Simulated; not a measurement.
# C₁₄H₁₄: a spread of methods and bases, part 2 of 2

Gaussian basis; the settings change from run to run. Earlier steps stand in the parts before.

## Step 9: HSE06/STO-3G

Options: unrestricted orbitals.

in.yaml

```yaml
crystal:
  periodic: [false, false, false]
  atoms:
    - {symbol: C, position_ang: [-1.068832, -3.160108, 0.938754]}
    - {symbol: C, position_ang: [-0.955644, -2.492323, 2.149555]}
    - {symbol: C, position_ang: [-1.057037, -1.110659, 2.192195]}
    - {symbol: C, position_ang: [-1.272799, -0.372077, 1.032253]}
    - {symbol: C, position_ang: [-1.315663, 1.125835, 1.080481]}
    - {symbol: C, position_ang: [0.085291, 1.759689, 1.030690]}
    - {symbol: C, position_ang: [0.812983, 1.450633, -0.243219]}
    - {symbol: C, position_ang: [0.585793, 2.208326, -1.388575]}
    - {symbol: C, position_ang: [1.207511, 1.893910, -2.586769]}
    - {symbol: C, position_ang: [2.070799, 0.810177, -2.658000]}
    - {symbol: C, position_ang: [2.307090, 0.048863, -1.523526]}
    - {symbol: C, position_ang: [1.682222, 0.367900, -0.327793]}
    - {symbol: C, position_ang: [-1.386338, -1.054039, -0.174870]}
    - {symbol: C, position_ang: [-1.285970, -2.435904, -0.223516]}
    - {symbol: H, position_ang: [-0.991996, -4.240767, 0.902563]}
    - {symbol: H, position_ang: [-0.792113, -3.050232, 3.064835]}
    - {symbol: H, position_ang: [-0.970042, -0.594096, 3.143497]}
    - {symbol: H, position_ang: [-1.906019, 1.506090, 0.241920]}
    - {symbol: H, position_ang: [-1.813604, 1.452462, 1.998389]}
    - {symbol: H, position_ang: [-0.018022, 2.843010, 1.144462]}
    - {symbol: H, position_ang: [0.666498, 1.400868, 1.884934]}
    - {symbol: H, position_ang: [-0.086955, 3.059394, -1.338838]}
    - {symbol: H, position_ang: [1.021145, 2.499193, -3.466907]}
    - {symbol: H, position_ang: [2.560048, 0.563076, -3.593208]}
    - {symbol: H, position_ang: [2.980165, -0.799878, -1.569108]}
    - {symbol: H, position_ang: [1.861572, -0.238766, 0.553513]}
    - {symbol: H, position_ang: [-1.544182, -0.491901, -1.089196]}
    - {symbol: H, position_ang: [-1.375932, -2.948698, -1.174527]}
basis:
  gaussian: {orbitals: STO-3G}
magnetization: {spin_polarized: true, initial_magnetization: 0}
hamiltonian: {xc: {name: HSE06}}
output: {forces: true}
```

Run with:

```console
$ dft run in.yaml --threads 10 --pin off --events-out ev --progress --plain --max-ram 110592MiB --backend cpu
```

Log, cut to the lines that bear on the results:

```text
Functional definition: HSE06
  name "HSE06"
  cite "Heyd, Scuseria & Ernzerhof, J. Chem. Phys. 118, 8207 (2003) doi:10.1063/1.1564060"
  cite "Krukau, Vydrov, Izmaylov & Scuseria, J. Chem. Phys. 125, 224106 (2006) doi:10.1063/1.2404663"
  cite "Heyd & Scuseria, J. Chem. Phys. 120, 7274 (2004) doi:10.1063/1.1668634"
  cite "Ernzerhof & Perdew, J. Chem. Phys. 109, 3313 (1998) doi:10.1063/1.476928"
  cite "Perdew, Burke & Ernzerhof, Phys. Rev. Lett. 77, 3865 (1996) doi:10.1103/PhysRevLett.77.3865"
  parent pbe
[...]
  # The whole range is PBE's own exchange, as in plane waves. The composition of these papers is wPBEh.
[...]
1200 factors; integrals over basis functions are off by at most 5.7e-5 eV
156 factors; integrals over basis functions are off by at most 1.9e-7 eV
[...]
Atom 18 at    -1.813604     1.452462     1.998389 Å, force    -0.083901     0.089505     0.274546 eV/Å
Atom 19 at    -0.018022     2.843010     1.144462 Å, force    -0.078212     0.290447     0.003453 eV/Å
Atom 20 at     0.666498     1.400868     1.884934 Å, force     0.142227    -0.127363     0.212531 eV/Å
Atom 21 at    -0.086955     3.059394    -1.338838 Å, force    -0.262350     0.316653     0.017720 eV/Å
Atom 22 at     1.021145     2.499193    -3.466907 Å, force    -0.086383     0.259890    -0.389193 eV/Å
Atom 23 at     2.560048     0.563076    -3.593208 Å, force     0.212657    -0.113130    -0.412694 eV/Å
Atom 24 at     2.980165    -0.799878    -1.569108 Å, force     0.301383    -0.376244    -0.024336 eV/Å
Atom 25 at     1.861572    -0.238766     0.553513 Å, force     0.100403    -0.245287     0.371486 eV/Å
Atom 26 at    -1.544182    -0.491901    -1.089196 Å, force    -0.091248     0.226470    -0.385487 eV/Å
Atom 27 at    -1.375932    -2.948698    -1.174527 Å, force    -0.040779    -0.232365    -0.421005 eV/Å
Dipole moment:    -0.026658     0.062704     0.045793 e Å
```

Run time: 2.2 s. Hardware: 10 threads of AMD EPYC 7R13, shared host.

Largest force 0.905 eV/Å, dipole 0.39 D, ⟨S²⟩ 0.000.

## Step 10: BCCD(T)/def2-SVP

This run has high accuracy.

in.yaml: that of step 9 with these lines changed.

```diff
@@ -32,5 +32,5 @@
 basis:
-  gaussian: {orbitals: STO-3G}
-magnetization: {spin_polarized: true, initial_magnetization: 0}
-hamiltonian: {xc: {name: HSE06}}
-output: {forces: true}
+  gaussian: {orbitals: def2-SVP}
+hamiltonian: {xc: {name: HF}}
+correlation: {method: bccd_t}
+accuracy: high
```

Run with:

```console
$ dft run in.yaml --threads 10 --pin off --events-out ev --progress --plain --max-ram 110592MiB --backend cuda --devices 0, --max-vram 75GiB
```

Log, cut to the lines that bear on the results:

```text
Functional definition: HF
  name "HF"
  cite "Fock, Z. Phys. 61, 126 (1930) doi:10.1007/BF01340294"
  parent pbe
[...]
6773 factors; integrals over basis functions are off by at most 3.9e-8 eV
[...]
mean field -14637.73088797 eV, -537.9266883225 hartree, gradient 1.9e-8 eV, S^2 0.000000; 0 other end points of the search recorded, 0 dependent functions left out; unrestricted orbitals would lower it
14 core orbitals not correlated: weight in the atoms' cores, before any rotation towards them, 1.000 or more for the frozen orbitals, at most 0.000 for the correlated occupied ones
reference -14637.73088797 eV, -537.9266883225 hartree; 35, 35 occupied and 217, 217 virtual orbitals, 6773 factors
second order -50.18368447 eV of doubles, -0.00000000 eV of singles
cycle   1  -50.85733376 eV  change   -6.7e-1 eV  update   1.7e-1
[...]
cycle  23  -52.49624460 eV  change   -3.5e-9 eV  update   2.2e-9
perturbative correction -2.38008146 eV, -0.0874663805 hartree
Total energy: -14692.60721403 eV, -539.9433561089 hartree
```

Run time: 22 s. Hardware: 1 × H100 with 10 threads of AMD EPYC 7R13, shared host.

## Step 11: The runs in one table

```csv
level,charge,multiplicity,geometry,functions,energy (eV),time
wB97M-V/def2-SVP,0,1,"scaled, point charge",266,-14720.390,42 s
PBEsol/cc-pVDZ,1,2,relaxed,266,-14656.435,27 s
wB97M-V/def2-mTZVPP,0,1,relaxed,336,-14744.793,2.5 s
wPBEh/pcseg-2,0,1,shaken,616,-14696.284,12 s
revPBE0/x2c-TZVPPall,1,2,relaxed,630,-14744.955,29 s
B2GP-PLYP/aug-pcseg-2,0,3,"relaxed, point charge",966,-14742.966,3.6 min
wB97M-V/x2c-TZVPPall,0,1,relaxed,630,-14751.281,5.5 s
HSE06/STO-3G,0,1,relaxed,84,-14550.672,2.2 s
BCCD(T)/def2-SVP,0,1,relaxed,266,-14692.607,22 s
```

## Step 12: Results

What follows sums up all 2 parts.

```
                                         quantity                           value
                                             runs                               9
                                         quickest             HSE06/STO-3G, 2.2 s
                                          slowest  B2GP-PLYP/aug-pcseg-2, 3.6 min
spread of total energies, same state and geometry                        200.6 eV
                  dipole, same state and geometry                  0.28 to 0.39 D
```

B2GP-PLYP/aug-pcseg-2 took 100 times as long as HSE06/STO-3G. The jobs differ in tasks and options as well as level. Total energies at one charge and spin differ by 201 eV between levels, so only differences within one level mean anything. At the PBE0-D4/def2-TZVP geometry and in the same state, runs without warnings or point charges leave forces up to 0.90 eV/Å (HSE06/STO-3G).
